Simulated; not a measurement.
# Mg2C: one candidate of a structure search

The task: take a trial cell of Mg2C to zero force and stress.

Program: an electronic-structure code. Level of theory: DFT PBE, scalar-relativistic, plane waves, PAW. These are calculated values, not measurements.

1 further run of the same task is left out (it didn't finish).

## 1. The structure to begin with

The structure is hexagonal, space group P-6m2 (No. 187). Conventional cell: a = 2.387 Å, b = 2.387 Å, c = 12.647 Å, α = 90.00°, β = 90.00°, γ = 120.00°. Around Mg (site symmetry 3m) lie 3 C at 1.82 Å. Around C (site symmetry -6m2) lie 6 Mg at 1.82 Å.

Coordinates:

```
CELL_PARAMETERS angstrom
2.38714 0.00000 0.00000
-1.19357 2.06733 0.00000
0.00000 0.00000 12.64706
ATOMIC_POSITIONS crystal
Mg 0.33333 0.66667 0.09401
Mg 0.33333 0.66667 0.90599
C 0.00000 0.00000 0.00000
```

A structure generator made this guess: species swapped into a database cell of MoSe2 (P-6m2, No. 187), with C on the Mo sites and Mg on the Se sites. Its size is a rough estimate.

## 2. The guess as it stands, on a coarse mesh

File input.yaml:

```yaml
crystal:
  lattice:
    - [2.38714454, 0.0, 0.0]
    - [-1.19357227, 2.06732781, 0.0]
    - [0.0, 0.0, 12.64706271]
  atoms:
    - { symbol: Mg, position: [0.33333333, 0.66666667, 0.09401231] }
    - { symbol: Mg, position: [0.33333333, 0.66666667, 0.90598769] }
    - { symbol: C, position: [0.0, 0.0, 0.0] }
basis:
  ecutwfc: 420
kpoints:
  mp_grid: { grid: [12, 12, 2] }
hamiltonian:
  xc: pbe
scf:
  occupations: { method: gaussian, width: 0.1 }
  lower_state_search: "off"
output:
  forces: true
  stress: true
  eigenvalues: true
```

On the command line:

```bash
dft run input.yaml --threads 1 --pin off --max-ram 2560MiB --backend cpu --events-out ev --progress --plain --runs-dir out
```

What it wrote, shortened:

```text
[...]
SCF converged after 9 iterations
Free energy (F): -4087.601513 eV
[...]
E sigma→0 (E₀):  -4087.596003 eV
Entropy (-TS):   -0.011020 eV (-3.673 meV/atom)
Fermi energy:    3.577334 eV
[...]
--- Forces (eV/Å), atoms counted from 1 ---
  atom   1  Mg     0.00000000     0.00000000     9.33531832
  atom   2  Mg    -0.00000000    -0.00000000    -9.33531832
  atom   3  C     -0.00000000    -0.00000000     0.00000000
[...]
--- Stress (GPa, compression-positive) ---
       74.862318       0.000000       0.000000
        0.000000      74.862318       0.000000
        0.000000       0.000000      56.982995
  P = ⅓ Tr σ = 68.9025 GPa (689.025 kbar)
--- Band table (eV; the first three rows and the last of 38) ---
  k-point 0: bands = ["-71.8629", "-71.8349", "-38.7014", "-38.4541", "-38.3624", "-38.3624", "-38.3419", "-38.3419", "-12.5025", "-4.9755", "-0.4688", "2.1097", "6.6332", "6.6785", "6.6785", "8.4023"]
[...]
```

It took 3.5 s on 1 thread of Arm Neoverse V2, shared host; peak memory 0.31 GiB.

The probe gives pressure 68.9 GPa, largest force 9.34 eV/Å, gap on this mesh none (metal). A cheap, loose relaxation comes first.

## 3. Spin check on a coarse mesh

input.yaml, as its differences from that of step 2:

```diff
@@ -8,3 +8,3 @@
     - { symbol: Mg, position: [0.33333333, 0.66666667, 0.90598769] }
-    - { symbol: C, position: [0.0, 0.0, 0.0] }
+    - { symbol: C, position: [0.0, 0.0, 0.0], spin: 1.0 }
 basis:
@@ -22 +22,4 @@
   eigenvalues: true
+  populations: true
+magnetization:
+  spin_polarized: true
```

On the command line:

```bash
dft run input.yaml --threads 1 --pin off --max-ram 2560MiB --backend cpu --events-out ev --progress --plain --runs-dir out
```

What it wrote, shortened:

```text
[...]
SCF converged after 24 iterations
Magnetization: 0.0001 μB (12.0000 up, 12.0000 down)
Absolute magnetization: 0.0001 μB (∫|ρ↑−ρ↓|, with the PAW one-centre terms)
Spin contamination: 0.0000 ħ² per cell (⟨S²⟩ above its minimum at these occupations)
[...]
--- Band table (eV; the first three rows and the last of 76) ---
  k-point 0 ↑: bands = ["-71.8628", "-71.8348", "-38.7013", "-38.4540", "-38.3623", "-38.3623", "-38.3418", "-38.3418", "-12.5025", "-4.9755", "-0.4688", "2.1097", "6.6332", "6.6785", "6.6785", "8.4022", "9.1983"]
[...]
--- Löwdin populations: 3 sites ---
  site symbol       q [e]    m [muB]
     0     Mg      8.8058     0.0000
     1     Mg      8.8058     0.0000
     2      C      6.0897     0.0000
  spilling = 0.012442 (of n_electrons = 24.000000)
```

It took 17 s on 1 thread of Arm Neoverse V2, shared host; peak memory 0.34 GiB.

By site:

```
atom  Löwdin electrons
 Mg1              8.81
 Mg2              8.81
  C3              6.09
```

The Löwdin counts miss 0.30 of the 24 electrons, which the atomic orbitals do not span, so they are no charges.

The same cell is solved with trial moments on C. The largest site moment that stays is 0.00 μB and the cell's total 0.00 μB. The workflow keeps spin only above 0.25 μB on a site, so the next run goes without spin.

(Part 1 of 3 ends here.)
